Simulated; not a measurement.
# NaHF2: a jump into a vacancy on the Na sites

This session takes NaHF2 and sets out to estimate the barrier for vacancy migration on the Na sites.

Computed with an electronic-structure code (DFT PBE+D3(BJ), scalar-relativistic, plane waves, PAW, unless a step's input says otherwise).

3 further runs of the same task are left out: 3 set aside as unsound or not needed.

### 1 The structure to begin with

Symmetry: R-3m, No. 166, trigonal system. The conventional cell has a = 6.951 Å, b = 6.951 Å, c = 13.823 Å, α = 90.00°, β = 90.00°, γ = 120.00°. Na (site symmetry 2/m) has 6 F at 2.32 Å as nearest neighbours. H (site symmetry -3m) has 2 F at 1.14 Å as nearest neighbours. Around H (site symmetry 2/m) lie 2 F at 1.14 Å. F (site symmetry 3m) has 1 H at 1.14 Å as nearest neighbours. F (site symmetry m) is surrounded by 1 H at 1.14 Å.

The input asks for a charge of -1 e on the cell.

Coordinates:

```cif
data_structure
_symmetry_space_group_name_H-M 'P 1'
_symmetry_Int_Tables_number 1
_cell_length_a 6.1101
_cell_length_b 6.1101
_cell_length_c 6.1101
_cell_angle_alpha 69.329
_cell_angle_beta 69.329
_cell_angle_gamma 69.329
_cell_volume 192.77
loop_
_atom_site_label
_atom_site_type_symbol
_atom_site_fract_x
_atom_site_fract_y
_atom_site_fract_z
_atom_site_occupancy
Na1 Na 0.00000 0.50000 0.50000 1
Na2 Na 0.50000 0.50000 0.00000 1
Na3 Na 0.00000 0.00000 0.00000 1
H1 H 0.00000 0.50000 0.00000 1
H2 H 0.50000 0.00000 0.00000 1
H3 H 0.00000 0.00000 0.50000 1
H4 H 0.50000 0.50000 0.50000 1
F1 F 0.08274 0.58274 0.08274 1
F2 F 0.58274 0.08274 0.08274 1
F3 F 0.08274 0.08274 0.58274 1
F4 F 0.58274 0.58274 0.58274 1
F5 F 0.91726 0.41726 0.91726 1
F6 F 0.41726 0.91726 0.91726 1
F7 F 0.91726 0.91726 0.41726 1
F8 F 0.41726 0.41726 0.41726 1
```

It is built from the cell relaxed beforehand with the same method (12.05 Å³/atom).

### 2 Setting up the jump

The supercell lacks one Na atom, at fractional position (0.500, 0.000, 0.500), and holds 15 atoms and a charge of -1 e on a uniform background. Atom 1 (Na), 3.48 Å away, is to jump into the empty site. The cell is fixed.

### 3 Relaxing around the vacancy

Input file input.yaml:

```yaml
crystal:
  lattice:
    - [-3.4752509545, 2.0064370741, -4.6076372663]
    - [3.4752509545, 2.0064370741, -4.6076372663]
    - [0.0, -4.0128741481, -4.6076372664]
  atoms:
    - { symbol: Na, position: [1.0, 0.5, 0.5] }
    - { symbol: Na, position: [0.5, 0.5, 1.0] }
    - { symbol: Na, position: [1.0, 1.0, 1.0] }
    - { symbol: H, position: [1.0, 0.5, 1.0] }
    - { symbol: H, position: [0.5, 1.0, 1.0] }
    - { symbol: H, position: [1.0, 1.0, 0.5] }
    - { symbol: H, position: [0.5, 0.5, 0.5] }
    - { symbol: F, position: [0.0827375783, 0.5827375783, 0.0827375783] }
    - { symbol: F, position: [0.5827375783, 0.0827375783, 0.0827375783] }
    - { symbol: F, position: [0.0827375783, 0.0827375783, 0.5827375783] }
    - { symbol: F, position: [0.5827375783, 0.5827375783, 0.5827375783] }
    - { symbol: F, position: [0.9172624217, 0.4172624217, 0.9172624217] }
    - { symbol: F, position: [0.4172624217, 0.9172624217, 0.9172624217] }
    - { symbol: F, position: [0.9172624217, 0.9172624217, 0.4172624217] }
    - { symbol: F, position: [0.4172624217, 0.4172624217, 0.4172624217] }
total_charge: -1
basis:
  ecutwfc: 420
kpoints:
  mp_grid: { grid: [3, 3, 3] }
hamiltonian:
  xc: pbe
  dispersion: d3bj
scf:
  occupations: { method: gaussian, width: 0.05 }
output:
  forces: true
  stress: true
  eigenvalues: true
  write_density: true
  write_potential: true
  elf: true
  volumetric_format: npy
relax:
  adjacent_minimum: "off"
  f_tol: 0.02
  max_steps: 50
```

Started as:

```console
$ dft run input.yaml --threads 4 --pin off --max-ram 9216MiB --backend cpu --events-out ev --progress --plain --runs-dir out
```

Standard output:

```text
Warning: output.stress: scf.convergence.dr2_threshold = 1e-7 eV (the SCF's general default) is looser than the 1.5e-9 eV advised for a printed stress (1e-10 eV for each atom of the cell: 15). What an SCF threshold leaves in a stress goes as its square root, and in the free energy as the threshold itself, and one threshold admits the most on a small cell: of the crystals measured, under no hybrid functional and no lock of the moments, on runs that ended without the residual-converged pass, on stresses that held no estimate of that error, the worst erred by over 100 MPa in a component at 1e-7 eV an atom and by under 5 at 1e-10. Every solve of this run answers to scf.convergence.dr2_threshold, and the tensor of one is reported: a single SCF on the reported geometry and on this run's grids (its basis.xc_grid and basis.ecutrho_ratio typed), with scf.convergence.dr2_threshold at 1.5e-9 eV or tighter, prints it and tightens no other solve. Else set scf.convergence.dr2_threshold to 1.5e-9 eV or tighter. The threshold is an SCF's pass mark: one that does not reach it within its budget of iterations ends unconverged, or closes short of it on a stop that the run arms, and scf.convergence.dr2_threshold's page says what that costs each kind of run
Warning: RAYON_NUM_THREADS=4 ignored (pool sized by the plan → 4); use --threads N
Engine: dft, aarch64-unknown-linux-gnu
Pseudopotentials: kind: paw
Pseudopotential: Na, paw, valence charge 9, recommended cutoff 420 eV (normal), Na.paw
Pseudopotential: H, paw, valence charge 1, recommended cutoff 420 eV (normal), H.paw
Pseudopotential: F, paw, valence charge 7, recommended cutoff 420 eV (normal), F.paw
Functional definition: PBE
  parameter kappa = 0.804
  parameter beta = 0.06672455060314922
  exchange = pbe_x(kappa = kappa, mu = beta*pi^2/3)
  correlation = pbe_c(beta = beta)
Crystal: 15 atoms, lattice volume = 192.771 Å³
Basis set: ecut = 420 eV, 3813 PW (Γ), exchange–correlation on 90×90×90 points (8 copies of the dense FFT grid, shifted against one another)
Bands: 59, of which v1, the nominal top of the filled ones, is band 44 counted from 1 (43 counted from 0)
Symmetry: 12 space group operations
Space group: R-3m (ITA 166), of the structure as read, at distance tolerance 5.8e-5 Å
k-points: 6 of 27
Non-local potential: Na, projectors of the file, l = 0: 3, l = 1: 2, l = 2: 1
Non-local potential: H, projectors of the file, l = 0: 2, l = 1: 1
Non-local potential: F, projectors of the file, l = 0: 2, l = 1: 2, l = 2: 1
PAW form: soft (Blöchl's): semilocal exchange-correlation on the pseudo side does not see the compensation charge
PAW one-centre angular grid: Na, 110 points (default); XC on 64 Gauss nodes
PAW one-centre angular grid: H, 110 points (default); XC on 64 Gauss nodes
PAW one-centre angular grid: F, 110 points (default); XC on 64 Gauss nodes
Initial density: superposition of atomic densities (neutral atoms scaled as one to the charged cell's electrons: chi_scale 0, normalization atom), corrected by the library's trained network
Initial wavefunctions: pseudopotential atomic-orbital guess
Functional: x = pbe(κ = 0.804, μ = 0.2195149727645171), c = pbe(β = 0.06672455060314922)
SCF iter   1: F=—  HF=-11000.367377 eV  |F-HF|=—  |Δ(HF+E_count)|=         —  Δρ=3.14e-2  dr2=1.18e0  ethr=1.77e-3  ⟨swp⟩=6.0  Hψ=1497  notcnv=0  defer=10
preconditioner: auto → Resta (q_TF=auto, 2.394 Å⁻¹)  ε∞=2.3  [insulator: Δε(μ)=6.325 eV  Ē_g=21.121 eV  σ=0.050 eV  W_gap=1.00  n_scr=50 (ndim 8)  ℏωp=24.2 eV  f_vac=0.307  D(μ)=0.00/eV (n_scr^D=0)  ε∞_Penn≈2.3]
SCF iter   2: F=—  HF=-10999.950327 eV  |F-HF|=—  |Δ(HF+E_count)|=   4.17e-1  Δρ=6.93e-3  dr2=1.01e-1  ethr=1.34e-3  ⟨swp⟩=2.0  Hψ=644  notcnv=0  defer=52
SCF iter   3: F=—  HF=-10999.918765 eV  |F-HF|=—  |Δ(HF+E_count)|=   3.16e-2  Δρ=2.95e-3  dr2=2.87e-2  ethr=1.14e-4  ⟨swp⟩=2.7  Hψ=557  notcnv=0  defer=52
SCF iter   4: F=—  HF=-10999.905747 eV  |F-HF|=—  |Δ(HF+E_count)|=   1.30e-2  Δρ=8.58e-4  dr2=1.77e-3  ethr=3.26e-5  ⟨swp⟩=3.0  Hψ=604  notcnv=0  defer=52
SCF iter   5: F=—  HF=-10999.905121 eV  |F-HF|=—  |Δ(HF+E_count)|=   6.26e-4  Δρ=2.70e-4  dr2=1.23e-4  ethr=2.01e-6  ⟨swp⟩=2.0  Hψ=568  notcnv=0  defer=52
SCF iter   6: F=—  HF=-10999.905180 eV  |F-HF|=—  |Δ(HF+E_count)|=   5.88e-5  Δρ=1.63e-4  dr2=2.78e-5  ethr=1.39e-7  ⟨swp⟩=2.0  Hψ=520  notcnv=0  defer=52
SCF iter   7: F=-10999.905174 eV  HF=-10999.905173 eV  |F-HF|=7.73e-7  |Δ(HF+E_count)|=   7.17e-6  Δρ=2.65e-5  dr2=1.04e-6  ethr=1.14e-8  ⟨swp⟩=18.0  Hψ=3474  notcnv=0
SCF 1 converged in 7 iterations: F = -10999.905174 eV  dr2 = 1.04e-6
relax step   1: F+E_penalty+E_count = -10999.90517361 eV  Δ(F+E_penalty+E_count) = +0.000e0 eV  max|allowed force component| = 3.441e-1 eV/Å  Δτ_max = 0.0000 Å  (7 SCF iters, dr2 threshold 1.00e-5 eV, accepted)
Initial density: handed on by an earlier stage of this run
Initial wavefunctions: those handed on with the density
iter 1 solved again at ethr=4.64e-5 eV; its pass at ethr=3.10e-3 eV (dr2=4.08e-2 eV) is discarded
SCF iter   1: F=—  HF=-11000.047765 eV  |F-HF|=—  |Δ(HF+E_count)|=         —  Δρ=8.92e-3  dr2=3.82e-2  ethr=4.64e-5  ⟨swp⟩=1.8  Hψ=1179  notcnv=0  defer=52
preconditioner: auto → Resta (q_TF=auto, 2.394 Å⁻¹)  ε∞=2.2  [insulator: Δε(μ)=6.628 eV  Ē_g=21.672 eV  σ=0.050 eV  W_gap=1.00  n_scr=50 (ndim 8)  ℏωp=24.2 eV  f_vac=0.282  D(μ)=0.00/eV (n_scr^D=0)  ε∞_Penn≈2.2]
SCF iter   2: F=—  HF=-11000.042579 eV  |F-HF|=—  |Δ(HF+E_count)|=   5.19e-3  Δρ=4.20e-3  dr2=7.46e-3  ethr=4.35e-5  ⟨swp⟩=2.8  Hψ=517  notcnv=0  defer=52
SCF iter   3: F=—  HF=-11000.043202 eV  |F-HF|=—  |Δ(HF+E_count)|=   6.23e-4  Δρ=5.12e-4  dr2=1.55e-4  ethr=8.48e-6  ⟨swp⟩=2.2  Hψ=468  notcnv=0  defer=52
SCF iter   4: F=—  HF=-11000.043238 eV  |F-HF|=—  |Δ(HF+E_count)|=   3.62e-5  Δρ=2.54e-4  dr2=6.82e-5  ethr=1.76e-7  ⟨swp⟩=2.0  Hψ=548  notcnv=0  defer=52
SCF iter   5: F=-11000.043221 eV  HF=-11000.043219 eV  |F-HF|=2.10e-6  |Δ(HF+E_count)|=   1.88e-5  Δρ=4.38e-5  dr2=2.20e-6  ethr=8.41e-9  ⟨swp⟩=16.8  Hψ=3037  notcnv=0
SCF 2 converged in 5 iterations: F = -11000.043221 eV  dr2 = 2.20e-6
relax step   2: F+E_penalty+E_count = -11000.04322123 eV  Δ(F+E_penalty+E_count) = -1.380e-1 eV  max|allowed force component| = 1.681e-1 eV/Å  Δτ_max = 0.0884 Å  (5 SCF iters, dr2 threshold 7.40e-6 eV, accepted)
SCF iter   1: F=—  HF=-11000.095298 eV  |F-HF|=—  |Δ(HF+E_count)|=         —  Δρ=9.29e-3  dr2=4.06e-2  ethr=4.77e-4  ⟨swp⟩=4.8  Hψ=970  notcnv=0  defer=52
preconditioner: auto → Resta (q_TF=auto, 2.394 Å⁻¹)  ε∞=2.2  [insulator: Δε(μ)=6.661 eV  Ē_g=21.711 eV  σ=0.050 eV  W_gap=1.00  n_scr=50 (ndim 8)  ℏωp=24.2 eV  f_vac=0.287  D(μ)=0.00/eV (n_scr^D=0)  ε∞_Penn≈2.2]
SCF iter   2: F=—  HF=-11000.089408 eV  |F-HF|=—  |Δ(HF+E_count)|=   5.89e-3  Δρ=4.35e-3  dr2=7.82e-3  ethr=4.61e-5  ⟨swp⟩=2.7  Hψ=533  notcnv=0  defer=52
SCF iter   3: F=—  HF=-11000.090278 eV  |F-HF|=—  |Δ(HF+E_count)|=   8.70e-4  Δρ=7.69e-4  dr2=4.61e-4  ethr=8.89e-6  ⟨swp⟩=2.2  Hψ=503  notcnv=0  defer=52
SCF iter   4: F=—  HF=-11000.090130 eV  |F-HF|=—  |Δ(HF+E_count)|=   1.48e-4  Δρ=2.91e-4  dr2=7.34e-5  ethr=5.24e-7  ⟨swp⟩=2.0  Hψ=542  notcnv=0  defer=52
SCF iter   5: F=—  HF=-11000.090134 eV  |F-HF|=—  |Δ(HF+E_count)|=   4.49e-6  Δρ=1.32e-4  dr2=1.50e-5  ethr=8.34e-8  ⟨swp⟩=2.0  Hψ=371  notcnv=0  defer=52
SCF iter   6: F=—  HF=-11000.090137 eV  |F-HF|=—  |Δ(HF+E_count)|=   2.58e-6  Δρ=4.86e-5  dr2=2.44e-6  ethr=1.70e-8  ⟨swp⟩=2.7  Hψ=534  notcnv=0  defer=52
SCF iter   7: F=-11000.090137 eV  HF=-11000.090137 eV  |F-HF|=6.86e-8  |Δ(HF+E_count)|=   2.53e-7  Δρ=1.17e-5  dr2=1.66e-7  ethr=2.01e-9  ⟨swp⟩=16.2  Hψ=2688  notcnv=0
SCF 3 converged in 7 iterations: F = -11000.090137 eV  dr2 = 1.66e-7
relax step   3: F+E_penalty+E_count = -11000.09013665 eV  Δ(F+E_penalty+E_count) = -4.692e-2 eV  max|allowed force component| = 1.075e-1 eV/Å  Δτ_max = 0.0926 Å  (7 SCF iters, dr2 threshold 1.77e-6 eV, accepted)
[... 7 lines left out ...]
relax step   4: F+E_penalty+E_count = -11000.09132953 eV  Δ(F+E_penalty+E_count) = -1.193e-3 eV  max|allowed force component| = 1.766e-2 eV/Å  Δτ_max = 0.0044 Å  (4 SCF iters, dr2 threshold 2.76e-6 eV, accepted)
iter 1 solved again at ethr=4.29e-11 eV; its pass at ethr=3.10e-3 eV (dr2=3.78e-8 eV) is discarded
SCF iter   1: F=—  HF=-11000.091294 eV  |F-HF|=—  |Δ(HF+E_count)|=         —  Δρ=6.75e-6  dr2=3.78e-8  ethr=4.29e-11  ⟨swp⟩=1.0  Hψ=864  notcnv=0
preconditioner: auto → Resta (q_TF=auto, 2.394 Å⁻¹)  ε∞=2.2  [insulator: Δε(μ)=6.664 eV  Ē_g=21.720 eV  σ=0.050 eV  W_gap=1.00  n_scr=50 (ndim 8)  ℏωp=24.2 eV  f_vac=0.287  D(μ)=0.00/eV (n_scr^D=0)  ε∞_Penn≈2.2]
SCF iter   2: F=-11000.091330 eV  HF=-11000.091330 eV  |F-HF|=2.96e-9  |Δ(HF+E_count)|=   3.54e-5  Δρ=3.43e-6  dr2=1.38e-8  ethr=4.29e-11  ⟨swp⟩=9.8  Hψ=2364  notcnv=0
SCF 5 converged in 2 iterations: F = -11000.091330 eV  dr2 = 1.38e-8
relax step   5: F+E_penalty+E_count = -11000.09132954 eV  Δ(F+E_penalty+E_count) = -5.237e-9 eV  max|allowed force component| = 1.766e-2 eV/Å  Δτ_max = 0.0000 Å  (2 SCF iters, accepted)
SCF converged after 2 iterations
Free energy (F): -11000.091330 eV
Harris-Foulkes:  -11000.091330 eV  (|F-HF|=2.96e-9)
Internal energy: -11000.091330 eV  (E = F + TS)
E sigma→0 (E₀):  -11000.091330 eV
Fermi energy:    1.128118 eV
--- Per-component energies (eV) ---
  E_band       = -1217.788693
  E_kinetic    = 2080.277335
  E_local      = -10083.695256  (includes V_loc(G=0)·N_el)
  E_nonlocal   = 941.331719
  E_hartree    = 3761.209119
  E_xc         = -800.022823
  E_vxc        = -1026.179794  (∫ρ·V_xc dr)
  E_paw        = -2397.564338  (= ΣΔE_a)
  E_vpaw       = -651.953240  (= ΣTr[D̂ρ^β])
  E_aug_tail   = 0.012898  (compensation charges beyond the density's cutoff)
  E_ewald      = -4500.678812
  E_disp       = -0.961171  (pairwise vdW)
  E_smearing   = -0.000000  (= −TS)
  E_closure    = -0.000000  (closes the sum)
  E_deformation_potential = -7.992077  (in the stress; not in F)
  Σ components = -11000.091330   (vs F -11000.091330, Δ=0.00e0)
--- Forces (eV/Å), atoms counted from 1 ---
  atom   1  Na     0.00000000     0.00000000     0.00000000
  atom   2  Na     0.00000000     0.00000000    -0.00000000
  atom   3  Na    -0.00000000     0.00000000    -0.00000000
  atom   4  H     -0.00000000     0.00000000    -0.00000000
  atom   5  H     -0.00000000    -0.00000000     0.00000000
  atom   6  H     -0.00000000     0.00000000    -0.00000000
  atom   7  H     -0.00000000     0.00000000     0.00000000
  atom   8  F      0.00000000     0.00000000    -0.00262807
  atom   9  F      0.00000000     0.00261681    -0.01765796
  atom  10  F      0.00226622    -0.00130840    -0.01765796
  atom  11  F     -0.00226622    -0.00130840    -0.01765796
  atom  12  F     -0.00000000    -0.00000000     0.00262807
  atom  13  F     -0.00000000    -0.00261681     0.01765796
  atom  14  F     -0.00226622     0.00130840     0.01765796
  atom  15  F      0.00226622     0.00130840     0.01765796
  max |Σ_I F_I| component: 4.34e-19 eV/Å
--- Stress (GPa, compression-positive) ---
       -1.385891      -0.000000      -0.000000
       -0.000000      -1.385891      -0.000000
       -0.000000      -0.000000       0.072894
  P = ⅓ Tr σ = -0.8996 GPa (-8.996 kbar)
--- Band table (eV; the first three rows and the last of 6) ---
  k-point 0: bands = ["-49.3588", "-49.3554", "-49.3554", "-23.5932", "-22.7444", "-22.6506", "-22.6506", "-22.6172", "-21.9276", "-21.9153", "-21.9153", "-21.3114", "-21.3114", "-21.2544", "-21.2504", "-21.2504", "-21.0973", "-20.8339", "-20.8339", "-20.8275", "-7.8743", "-6.9865", "-6.8484", "-6.8484", "-4.2284", "-4.2284", "-3.9102", "-3.6642", "-3.6642", "-3.3677", "-3.3677", "-3.2879", "-3.1623", "-2.9636", "-2.8240", "-2.8240", "-2.8112", "-2.8112", "-2.7485", "-2.7485", "-2.5926", "-2.5095", "-2.2174", "-2.2174", "4.4598", "9.2413", "9.2413", "9.3577", "9.7230", "9.7230", "9.9846", "10.8882", "11.1900", "11.1900", "11.4851", "11.4851", "11.5932", "11.5993", "12.0174"]
  k-point 1: bands = ["-49.3580", "-49.3561", "-49.3554", "-23.6148", "-22.7837", "-22.7068", "-22.6791", "-22.5578", "-21.9191", "-21.8156", "-21.8042", "-21.3097", "-21.2881", "-21.2517", "-21.2138", "-21.2105", "-21.1388", "-20.9366", "-20.9322", "-20.8319", "-7.8180", "-6.9907", "-6.8861", "-6.8244", "-4.1931", "-4.1660", "-3.8141", "-3.7165", "-3.5776", "-3.4499", "-3.3532", "-3.3230", "-3.2311", "-3.0349", "-2.9201", "-2.8552", "-2.7951", "-2.7505", "-2.7194", "-2.6956", "-2.6223", "-2.5559", "-2.3178", "-2.2043", "5.2581", "7.1852", "8.9528", "9.3291", "10.1502", "10.3476", "10.3559", "10.5683", "10.6503", "11.0127", "11.9435", "11.9722", "12.0050", "12.9670", "13.1189"]
  k-point 2: bands = ["-49.3580", "-49.3561", "-49.3554", "-23.6370", "-22.8091", "-22.7499", "-22.7220", "-22.5031", "-21.8311", "-21.7901", "-21.6371", "-21.3094", "-21.2826", "-21.2515", "-21.2127", "-21.2109", "-21.1746", "-21.0142", "-20.9405", "-20.9279", "-7.7758", "-6.9706", "-6.8940", "-6.8314", "-4.2722", "-4.1611", "-3.8061", "-3.6295", "-3.5985", "-3.5414", "-3.3956", "-3.3035", "-3.2089", "-3.0434", "-2.9048", "-2.8816", "-2.8746", "-2.7736", "-2.6712", "-2.6079", "-2.5621", "-2.5452", "-2.2991", "-2.2715", "5.5949", "7.8927", "8.1634", "8.3248", "9.3184", "9.6205", "10.7504", "11.0014", "11.4227", "11.5973", "11.8092", "12.2645", "12.5079", "13.1746", "13.6526"]
  k-point 5: bands = ["-49.3580", "-49.3561", "-49.3554", "-23.6587", "-22.8072", "-22.7942", "-22.7713", "-22.4617", "-21.7035", "-21.6538", "-21.6272", "-21.3091", "-21.2638", "-21.2515", "-21.2244", "-21.1508", "-21.1492", "-21.0930", "-21.0807", "-21.0130", "-7.7690", "-6.9216", "-6.8681", "-6.8313", "-4.3393", "-4.2658", "-3.9401", "-3.5693", "-3.5239", "-3.4826", "-3.3996", "-3.3697", "-3.1438", "-3.0264", "-2.9341", "-2.8338", "-2.7937", "-2.7650", "-2.6839", "-2.6759", "-2.6053", "-2.4871", "-2.3657", "-2.2312", "6.4981", "6.9446", "7.9871", "8.3334", "8.5402", "10.0185", "10.2808", "11.0813", "11.6671", "11.8550", "12.2980", "13.1217", "13.2638", "13.3193", "13.5058"]
--- Relaxed structure (5 steps of the walk, 5 accepted, 0 SCFs on fresh bases) ---
  F+E_penalty+E_count = -11000.09132954 eV   max|allowed force component| = 1.766e-2 eV/Å
  atoms:
    - { symbol: Na, position: [1.0, 0.5, 0.4999999999999998] }
    - { symbol: Na, position: [0.5000000000000001, 0.5000000000000001, 1.0] }
    - { symbol: Na, position: [1.0, 1.0, 0.9999999999999998] }
    - { symbol: H, position: [1.0, 0.5000000000000001, 0.9999999999999998] }
    - { symbol: H, position: [0.5000000000000001, 1.0, 0.9999999999999998] }
    - { symbol: H, position: [1.0, 1.0, 0.4999999999999999] }
    - { symbol: H, position: [0.5, 0.5, 0.4999999999999999] }
    - { symbol: F, position: [0.08216465921753704, 0.5821646592175369, 0.08216465921753699] }
    - { symbol: F, position: [0.5961505273804506, 0.09615052738045063, 0.05171284322174169] }
    - { symbol: F, position: [0.05171284322174166, 0.09615052738045063, 0.5961505273804506] }
    - { symbol: F, position: [0.5961505273804506, 0.5517128432217416, 0.5961505273804506] }
    - { symbol: F, position: [0.917835340782463, 0.41783534078246304, 0.9178353407824629] }
    - { symbol: F, position: [0.4038494726195493, 0.9038494726195492, 0.9482871567782579] }
    - { symbol: F, position: [0.9482871567782583, 0.9038494726195493, 0.40384947261954907] }
    - { symbol: F, position: [0.40384947261954934, 0.44828715677825837, 0.4038494726195493] }
```

Run time: 6 s. Hardware: 4 threads of Arm Neoverse V1, shared host; peak memory 0.58 GiB.

Step by step:

| step | energy from step 1 (eV/cell) | largest force component (eV/Å) |
| --- | --- | --- |
| 1 | 0.0000 | 0.3441 |
| 2 | -0.1380 | 0.1681 |
| 3 | -0.1850 | 0.1075 |
| 4 | -0.1862 | 0.0177 |
| 5 | -0.1862 | 0.0177 |

Step 1 is the start.

Density in a lattice plane of the grid's cell (edges 6.11 and 6.11 Å, at 0.500 of the third edge), which holds Na and H.

Values in e/Å³, 12 rows by 12 columns:
```
 0.96  0.26  0.14  0.07  0.04  0.34  4.70  2.52  0.15  0.29  2.29  3.82
 0.86  0.14  0.03  0.02  0.02  0.04  0.14  0.16  0.06  0.11  0.76  2.29
 0.24  0.07  0.02  0.01  0.02  0.09  0.36  0.51  0.18  0.05  0.11  0.29
 0.13  0.04  0.02  0.02  0.03  0.14  1.26  4.89  1.72  0.18  0.06  0.15
 4.54  0.34  0.04  0.09  0.14  0.25  1.12  6.17  4.89  0.51  0.16  2.52
18.99  4.70  0.14  0.36  1.26  1.12  1.22  1.12  1.26  0.36  0.14  4.70
 4.54  2.52  0.16  0.51  4.89  6.17  1.12  0.25  0.14  0.09  0.04  0.34
 0.13  0.15  0.06  0.18  1.72  4.89  1.26  0.14  0.03  0.02  0.02  0.04
 0.24  0.29  0.11  0.05  0.18  0.51  0.36  0.09  0.02  0.01  0.02  0.07
 0.86  2.29  0.76  0.11  0.06  0.16  0.14  0.04  0.02  0.02  0.03  0.14
 0.96  3.82  2.29  0.29  0.15  2.52  4.70  0.34  0.04  0.07  0.14  0.26
 1.35  0.96  0.86  0.24  0.13  4.54 18.99  4.54  0.13  0.24  0.86  0.96
```
Columns run along the first of these edges and rows up along the second, over one cell in 12 and 12 even steps from the bottom left corner. Atoms in the plane (fractional): Na at (1.00, 0.50), Na at (0.50, 0.00), H at (1.00, 0.00), H at (0.50, 0.50).

ELF in the same plane.

Ten even steps from '0' (0.00) to '9' (0.82):
```
764455410266557501699998
742112100025676400599999
852000000000111000379999
863000000011111000047999
652000000135787641002466
110000000137999986100000
100000000026899999510012
652001222125898899710367
566102566446799999820475
247302799878887899720374
557402899999764466520166
676301799889852122210025
121001599999862000000000
100000168999973100000001
666420014678753100000025
899974000011111000000036
899997300011100000000025
799999500467652000121124
789999610575566201455446
887888610474247401688878
```
Columns run along the first of these edges and rows up along the second, over one cell in 24 and 20 even steps from the bottom left corner. Atoms in the plane (fractional): Na at (1.00, 0.50), Na at (0.50, 0.00), H at (1.00, 0.00), H at (0.50, 0.50).

Both are smooth fields of the valence electrons: close to the nuclei they are not physical.

Maxima of ELF outside the ion cores: 0.84 beside F, off the lines to its neighbours, 0.6 Å from F; 0.84 in the shell around F, 0.6 Å from F; 0.82 on the H–F line, 0.5 Å from H.

[end of part 1 of 4]
